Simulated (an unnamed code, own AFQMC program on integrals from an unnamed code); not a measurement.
# Ge2 (triplet): AFQMC on the coupled-cluster ladder at distance Ge1–Ge2 = 2.383 Å, cc-pVDZ, part 2 of 2

unnamed code, Gaussian basis, and an in-house AFQMC program on its integrals; all values are calculated; cc-pVDZ, frozen cores. The steps go on from the part before.

### 9 CCSDT(Q) on UHF

in.yaml

```yaml
crystal:
  periodic: [false, false, false]
  atoms:
    - {symbol: Ge, position_ang: [0.000000, 0.000000, 0.000000]}
    - {symbol: Ge, position_ang: [0.000000, 0.000000, 2.383102]}
basis:
  gaussian: {orbitals: cc-pVDZ}
magnetization: {spin_polarized: true, initial_magnetization: 2}
correlation: {method: ccsdt_q, electrons: outside_noble_gas}
```

The run is started by

```sh
> dft run in.yaml --threads 1 --pin off --events-out ev --progress --plain --max-ram 1382MiB
```

Standard output (excerpt; [...] marks lines left out):

```text
Functional definition: HF
  name "HF"
  cite "Fock, Z. Phys. 61, 126 (1930) doi:10.1007/BF01340294"
  parent pbe
[...]
1057 factors; integrals over basis functions are off by at most 1.6e-7 eV
[...]
mean field -112944.38521497 eV, -4150.6296001961 hartree, gradient 4.1e-7 eV, S^2 2.010879; 22 other end points of the search recorded, 0 dependent functions left out
determinant -112944.38521497 eV, -4150.6296001961 hartree, with singles and doubles -112948.36972138 eV, -4150.7760281061 hartree
determinant -112944.11299564 eV, -4150.6195963205 hartree, with singles and doubles -112948.14192439 eV, -4150.7676567208 hartree
determinant -112943.79244075 eV, -4150.6078161456 hartree, with singles and doubles -112948.19605501 eV, -4150.7696459847 hartree
determinant -112943.06908504 eV, -4150.5812333132 hartree, with singles and doubles -112946.55766325 eV, -4150.7094361981 hartree
[...]
determinant -112944.38521497 eV, -4150.6296001961 hartree, with singles and doubles -112948.36964724 eV, -4150.7760253812 hartree
determinant -112944.11299564 eV, -4150.6195963205 hartree, with singles and doubles -112948.16281766 eV, -4150.7684245346 hartree
determinant -112943.79244075 eV, -4150.6078161456 hartree, with singles and doubles -112948.19599458 eV, -4150.7696437639 hartree
28 core orbitals not correlated: weight in the atoms' cores, before any rotation towards them, 1.000 or more for the frozen orbitals, at most 0.000 for the correlated occupied ones
reference -112944.38521497 eV, -4150.6296001961 hartree; 5, 3 occupied and 21, 23 virtual orbitals, 1057 factors
second order -3.22199658 eV of doubles, -0.00000000 eV of singles
cycle   1  -3.75219678 eV  change   -5.3e-1 eV  update   8.5e-2
[...]
cycle  16  -4.19568561 eV  change   -4.8e-8 eV  update   1.4e-7
perturbative correction -0.01386824 eV, -0.0005096483 hartree
Total energy: -112948.59476881 eV, -4150.7842984464 hartree
```

It took 40 s on 1 thread of Intel Xeon Platinum 8259CL at 2.50GHz (Skylake/Cascade Lake), shared host.

From the report: ⟨S²⟩ of the determinant 2.011 (pure triplet: 2.00); correlation -4.2096 eV; T1 0.017; largest double amplitude 0.13.

### 10 Phaseless AFQMC, CISD trial on UHF

It reads the integrals that the CCSD(T) run on this determinant wrote.

The run is started by

```sh
> afqmc ham --method phaseless --trial cisd --walkers 70 --populations 1 --least-time 40 --time-step 0.005 --steps-per-block 50 --equilibration-blocks 28 --max-blocks 300 --target-error 0.00034 --factor-cut 1e-05 --start spin_pure --seed 8119 --release-times 0.24,0.51,0.99,1.62,2.4 --release-step 0.03 --release-every 4 --taylor-order 6
```

Standard output:

```text
orbitals 26  electrons 5 3  factors 194 of 658
reference energy -4150.62959725 Eh
CCSD correlation -0.14642579 Eh in 10 cycles, weight of the determinant in the CISD state 0.8724
energy of the start -4150.775841 Eh
 block  time / (1/Eh)  mean weight  energy / Eh
     1     0.250  0.9999  -4150.774536
     2     0.500  0.9993  -4150.775003
     3     0.750  1.0000  -4150.776256
     4     1.000  1.0007  -4150.778183
     5     1.250  0.9989  -4150.778620
     6     1.500  0.9997  -4150.780699
     7     1.750  0.9999  -4150.782046
     8     2.000  1.0000  -4150.780771
     9     2.250  0.9993  -4150.782730
    10     2.500  0.9991  -4150.781758
    11     2.750  1.0001  -4150.781387
    16     4.000  1.0007  -4150.782835
    21     5.250  0.9992  -4150.782337
    26     6.500  1.0001  -4150.781217
    31     7.750  1.0001  -4150.783744
    36     9.000  0.9998  -4150.785446
    41    10.250  1.0001  -4150.785606
    46    11.500  0.9992  -4150.784993
    51    12.750  1.0006  -4150.781970
    56    14.000  1.0002  -4150.779113
    61    15.250  1.0010  -4150.781010
    66    16.500  1.0004  -4150.781620
    71    17.750  1.0013  -4150.781411
    76    19.000  0.9996  -4150.779006
    81    20.250  1.0002  -4150.784969
    86    21.500  1.0014  -4150.782935
    91    22.750  1.0008  -4150.784696
    96    24.000  1.0015  -4150.783518
   101    25.250  0.9996  -4150.783587
   106    26.500  1.0000  -4150.779766
   111    27.750  0.9993  -4150.779017
   116    29.000  0.9990  -4150.780375
   121    30.250  1.0004  -4150.782738
   126    31.500  1.0002  -4150.781978
   131    32.750  1.0010  -4150.786612
   136    34.000  0.9999  -4150.785404
   141    35.250  0.9992  -4150.790528
   146    36.500  1.0002  -4150.785478
   151    37.750  0.9993  -4150.779121
   156    39.000  0.9999  -4150.782900
   161    40.250  1.0012  -4150.780047
   166    41.500  1.0014  -4150.780460
   171    42.750  1.0003  -4150.787058
   176    44.000  1.0000  -4150.784372
   181    45.250  1.0005  -4150.780263
   186    46.500  0.9994  -4150.777917
   191    47.750  1.0001  -4150.782524
   196    49.000  1.0005  -4150.781471
   201    50.250  1.0000  -4150.787025
   206    51.500  0.9998  -4150.784423
   211    52.750  1.0004  -4150.784174
   216    54.000  1.0009  -4150.782154
   221    55.250  1.0002  -4150.785230
   226    56.500  1.0030  -4150.779853
blocks merged  error / Eh  count
     1  0.000186  200
     2  0.000237  100
     4  0.000282  50
     8  0.000327  25
    16  0.000407  12
released: time / (1/Eh)  energy / Eh  error  mean overlap
  0.24  -4150.782436  0.000368  0.9984
  0.51  -4150.782600  0.000332  1.0018
  0.99  -4150.783813  0.000365  0.9667
  1.62  -4150.784537  0.000384  0.9673
  2.40  -4150.784827  0.000456  0.9729
energy -4150.782218 +/- 0.000327 Eh
```

Energy -112948.5382 ± 0.0089 eV. Caveats: constraint bias not in the error. The error still grows with block length (0.0077 to 0.0111 eV), so the bar may be too small.

### 11 Phaseless AFQMC, single-determinant trial on UHF

It reads the integrals that the CCSD(T) run on this determinant wrote.

The run is started by

```sh
> afqmc ham --method phaseless --trial hf --walkers 140 --populations 1 --least-time 40 --time-step 0.005 --steps-per-block 20 --equilibration-blocks 112 --max-blocks 600 --target-error 0.00102 --factor-cut 1e-05 --start spin_pure --seed 3190 --taylor-order 6
```

Standard output:

```text
orbitals 26  electrons 5 3  factors 194 of 658
reference energy -4150.62959725 Eh
CCSD correlation -0.14642579 Eh in 10 cycles, weight of the determinant in the CISD state 0.8724
energy of the start -4150.629709 Eh
 block  time / (1/Eh)  mean weight  energy / Eh
     1     0.100  1.0003  -4150.646018
     2     0.200  1.0011  -4150.661912
     3     0.300  1.0007  -4150.676357
     4     0.400  1.0009  -4150.687592
     5     0.500  1.0013  -4150.697082
     6     0.600  1.0009  -4150.703532
     7     0.700  0.9996  -4150.714406
     8     0.800  1.0000  -4150.717450
     9     0.900  1.0001  -4150.722148
    10     1.000  1.0011  -4150.721317
    18     1.800  1.0009  -4150.760833
    35     3.500  1.0008  -4150.779890
    52     5.200  1.0001  -4150.775415
    69     6.900  1.0007  -4150.800632
    86     8.600  0.9999  -4150.773432
   103    10.300  0.9997  -4150.768452
   120    12.000  1.0003  -4150.766984
   137    13.700  1.0002  -4150.765263
   154    15.400  1.0000  -4150.791125
   171    17.100  1.0001  -4150.764822
   188    18.800  1.0000  -4150.755265
   205    20.500  1.0020  -4150.780603
   222    22.200  1.0000  -4150.807382
   239    23.900  0.9998  -4150.768455
   256    25.600  1.0000  -4150.782279
   273    27.300  1.0010  -4150.764867
   290    29.000  0.9991  -4150.761996
   307    30.700  0.9995  -4150.768594
   324    32.400  0.9995  -4150.777182
   341    34.100  1.0001  -4150.797324
   358    35.800  1.0001  -4150.784933
   375    37.500  1.0002  -4150.758975
   392    39.200  0.9992  -4150.767387
   409    40.900  1.0001  -4150.779351
   426    42.600  1.0001  -4150.779945
   443    44.300  1.0005  -4150.772164
   460    46.000  0.9999  -4150.753561
   477    47.700  0.9995  -4150.773374
   494    49.400  1.0016  -4150.791730
   511    51.100  0.9997  -4150.778734
   528    52.800  1.0008  -4150.765381
   545    54.500  1.0018  -4150.792936
   562    56.200  1.0003  -4150.775643
   579    57.900  1.0009  -4150.757445
   596    59.600  1.0009  -4150.770723
   613    61.300  0.9991  -4150.783879
   630    63.000  1.0007  -4150.808466
   647    64.700  1.0003  -4150.762511
   664    66.400  1.0002  -4150.783631
   681    68.100  0.9996  -4150.793445
   698    69.800  0.9992  -4150.763822
blocks merged  error / Eh  count
     1  0.000490  600
     2  0.000672  300
     4  0.000911  150
     8  0.001188  75
    16  0.001360  37
    32  0.001739  18
    64  0.000932  9
energy -4150.775453 +/- 0.001739 Eh
```

Energy -112948.3541 ± 0.0473 eV. The run doesn't count as converged. Caveats: constraint bias not in the error; error not settled; error above the target.

### 12 Free-projection AFQMC, CISD trial on UHF

It reads the integrals that the CCSD(T) run on this determinant wrote.

The run is started by

```sh
> afqmc ham --method free --trial cisd --walkers 70 --time-step 0.03 --max-blocks 80 --target-error 0.00034 --factor-cut 1e-05 --seed 6501 --times 0,0.3,0.6,1.2,1.8,2.4,3.6,4.8,6 --taylor-order 8
```

Standard output:

```text
orbitals 26  electrons 5 3  factors 194 of 658
reference energy -4150.62959725 Eh
CCSD correlation -0.14642579 Eh in 10 cycles, weight of the determinant in the CISD state 0.8724
repeat  energy at the last time / Eh  error
    10  -4150.783923  0.000932
    20  -4150.784496  0.000752
    30  -4150.784958  0.000699
    40  -4150.784828  0.000584
    50  -4150.784590  0.000538
    60  -4150.784644  0.000463
    70  -4150.784505  0.000427
    80  -4150.784632  0.000429
time / (1/Eh)  energy / Eh  error  mean overlap
  0.00  -4150.775921  0.000086  1.1457
  0.30  -4150.779003  0.000117  1.1448
  0.60  -4150.780792  0.000130  1.1431
  1.20  -4150.782607  0.000157  1.1448
  1.80  -4150.783367  0.000151  1.1446
  2.40  -4150.783479  0.000172  1.1541
  3.60  -4150.784043  0.000254  1.1700
  4.80  -4150.784454  0.000289  1.1748
  6.00  -4150.784632  0.000429  1.1733
energy -4150.784632 +/- 0.000429 Eh
```

Energy -112948.6039 ± 0.0117 eV. Caveats: remainder of the start not in the error.

### 13 All levels side by side

On the UHF determinant, counted from CCSDT(Q) (a yardstick, not exact):

| level | energy (eV) | from CCSDT(Q) (kJ/mol) | statistical error (kJ/mol) |
| --- | --- | --- | --- |
| HF | -112944.3851 | +406.2 |  |
| MP2 | -112947.6071 | +95.3 |  |
| CCSD | -112948.3696 | +21.7 |  |
| CCSD(T) | -112948.5439 | +4.9 |  |
| CCSDT(Q) | -112948.5948 | 0.0 |  |
| Phaseless AFQMC, CISD trial, step 0.005, 70 walkers | -112948.5382 | +5.5 | 0.9 |
| Free-projection AFQMC, CISD trial, step 0.03, 70 walkers | -112948.6039 | -0.9 | 1.1 |

The functionals' totals stand on their own zeros and serve differences with other points: PBE -113016.005 eV; r2SCAN -113032.248 eV; PBE0 -113018.721 eV; B3LYP -113035.540 eV; wB97M-V -113026.793 eV; B2PLYP -113010.307 eV.

### 14 Summary of results

The summary covers parts 1 to 2.

| quantity | value |
| --- | --- |
| CCSD(T) on UHF from CCSDT(Q) | +4.9 kJ/mol |
| Phaseless AFQMC, CISD trial on UHF from CCSDT(Q) | +5.5 ± 0.9 kJ/mol |
| Free-projection AFQMC, CISD trial on UHF from CCSDT(Q) | -0.9 ± 1.1 kJ/mol |

**Reading.** On UHF the phaseless walk with the CISD trial lies +5.5 kJ/mol from CCSDT(Q), 6 times its error bar. Free projection has no constraint; at the last time it gives -0.9 ± 1.1 kJ/mol, and from a start that isn't spin pure other spins can mix in. Error bars are statistical and leave out the constraint, the time step and what remains of the start.
